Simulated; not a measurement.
# TiO: the cost of one run

Program: an electronic-structure code. Level of theory: DFT, PBE, plane-wave PAW, default files, scalar-relativistic, frozen cores, as far as a step names no other. These are calculated values, not measurements.

## 1. Starting point

Symmetry: C2/m, No. 12, monoclinic system. Conventional cell: a = 9.340 Å, b = 4.142 Å, c = 5.855 Å, α = 90.00°, β = 107.53°, γ = 90.00°. Around Ti (site symmetry 2/m) lie 4 O at 2.03 to 2.23 Å. Ti (site symmetry m) is surrounded by 5 O at 1.95 to 2.17 Å. Ti (site symmetry m) is surrounded by 5 O at 2.07 to 2.11 Å. O (site symmetry m) is surrounded by 5 Ti at 1.95 to 2.23 Å. O (site symmetry m) has 5 Ti at 2.03 to 2.17 Å as nearest neighbours. Around O (site symmetry 2/m) lie 4 Ti at 2.04 to 2.07 Å.

As a file:

```cif
data_structure
_symmetry_space_group_name_H-M 'P 1'
_symmetry_Int_Tables_number 1
_cell_length_a 5.1086
_cell_length_b 5.1086
_cell_length_c 5.8550
_cell_angle_alpha 105.983
_cell_angle_beta 105.983
_cell_angle_gamma 47.832
_cell_volume 107.99
loop_
_atom_site_label
_atom_site_type_symbol
_atom_site_fract_x
_atom_site_fract_y
_atom_site_fract_z
_atom_site_occupancy
Ti1 Ti 0.00000 0.00000 0.50000 1
Ti2 Ti 0.33600 0.33600 0.16400 1
Ti3 Ti 0.66400 0.66400 0.83600 1
Ti4 Ti 0.34000 0.34000 0.66660 1
Ti5 Ti 0.66000 0.66000 0.33340 1
O1 O 0.18100 0.18100 0.32400 1
O2 O 0.81900 0.81900 0.67600 1
O3 O 0.16500 0.16500 0.81900 1
O4 O 0.83500 0.83500 0.18100 1
O5 O 0.50000 0.50000 0.00000 1
```

The earlier run gave: no gap over 0.1 eV on the mesh, largest force 2.024 eV/Å, pressure 2.3 GPa.

Site by site (atoms counted from 1):

| site | atoms | first shell | V_zz (10²¹ V/m²) | η | C_Q (MHz) |
| --- | --- | --- | --- | --- | --- |
| Ti1 | 1 | 4 O at 2.03–2.23 Å | 7.69 | 0.50 | 45.9 (⁴⁹Ti) |
| Ti2 | 2, 3 | 5 O at 1.95–2.17 Å | -2.98 | 0.56 | -17.8 (⁴⁹Ti) |
| Ti4 | 4, 5 | 5 O at 2.07–2.11 Å | -2.77 | 0.42 | -16.6 (⁴⁹Ti) |
| O6 | 6, 7 | 5 Ti at 1.95–2.23 Å | 1.41 | 0.66 | -0.875 (¹⁷O) |
| O8 | 8, 9 | 5 Ti at 2.03–2.17 Å | -0.81 | 0.46 | 0.498 (¹⁷O) |
| O10 | 10 | 4 Ti at 2.04–2.07 Å | -3.71 | 0.42 | 2.29 (¹⁷O) |

C_Q = eQV_zz/h, which is 24.18 MHz for Q = 1 b and V_zz = 10²¹ V/m²; η = (V_xx − V_yy)/V_zz. Q values from Pyykkö, Mol. Phys. 116, 1328 (2018).

## 2. Z stretched by +1 %, ions relaxed

input.yaml reads:

```yaml
crystal:
  lattice:
    - [4.67, -2.071, 0.0]
    - [4.67, 2.071, 0.0]
    - [-1.7635559969, 0.0, 5.6389210174]
  atoms:
    - { symbol: Ti, position: [0.0, 0.0, 0.5], spin: 2.0 }
    - { symbol: Ti, position: [0.3384191196, 0.3384191196, 0.1740446466], spin: 2.0 }
    - { symbol: Ti, position: [0.6615808804, 0.6615808804, 0.8259553534], spin: 2.0 }
    - { symbol: Ti, position: [0.3513788168, 0.3513788168, 0.6751117811], spin: 2.0 }
    - { symbol: Ti, position: [0.6486211832, 0.6486211832, 0.3248882189], spin: 2.0 }
    - { symbol: O, position: [0.1716046573, 0.1716046573, 0.3444950002] }
    - { symbol: O, position: [0.8283953427, 0.8283953427, 0.6555049998] }
    - { symbol: O, position: [0.1729816481, 0.1729816481, 0.8312988004] }
    - { symbol: O, position: [0.8270183519, 0.8270183519, 0.1687011996] }
    - { symbol: O, position: [0.5, 0.5, 0.0] }
magnetization:
  spin_polarized: true
kpoints:
  mp_grid: { grid: [10, 10, 7] }
scf:
  occupations: { method: fermi_dirac, width: 0.05 }
hamiltonian:
  xc: pbe
  pseudopotentials: { kind: paw, frozen_core: stored }
output:
  forces: true
  stress: true
  populations: true
  efg: { quadrupole_moments_barn: { Ti: 0.247, O: -0.02558 } }
  write_density: true
  write_potential: true
  elf: true
  volumetric_format: npy
relax:
  f_tol: 0.02
  max_steps: 60
```

Command:

```bash
$ dft run input.yaml --threads 4 --pin off --max-ram 8192MiB --backend cpu --events-out ev --progress --plain --runs-dir out
```

**Question.** How long does this run take on 4 threads of Intel Xeon 6975P-C (Granite Rapids), shared host, and how much memory does it need?

About 86 s, with a peak of 2.3 GiB.
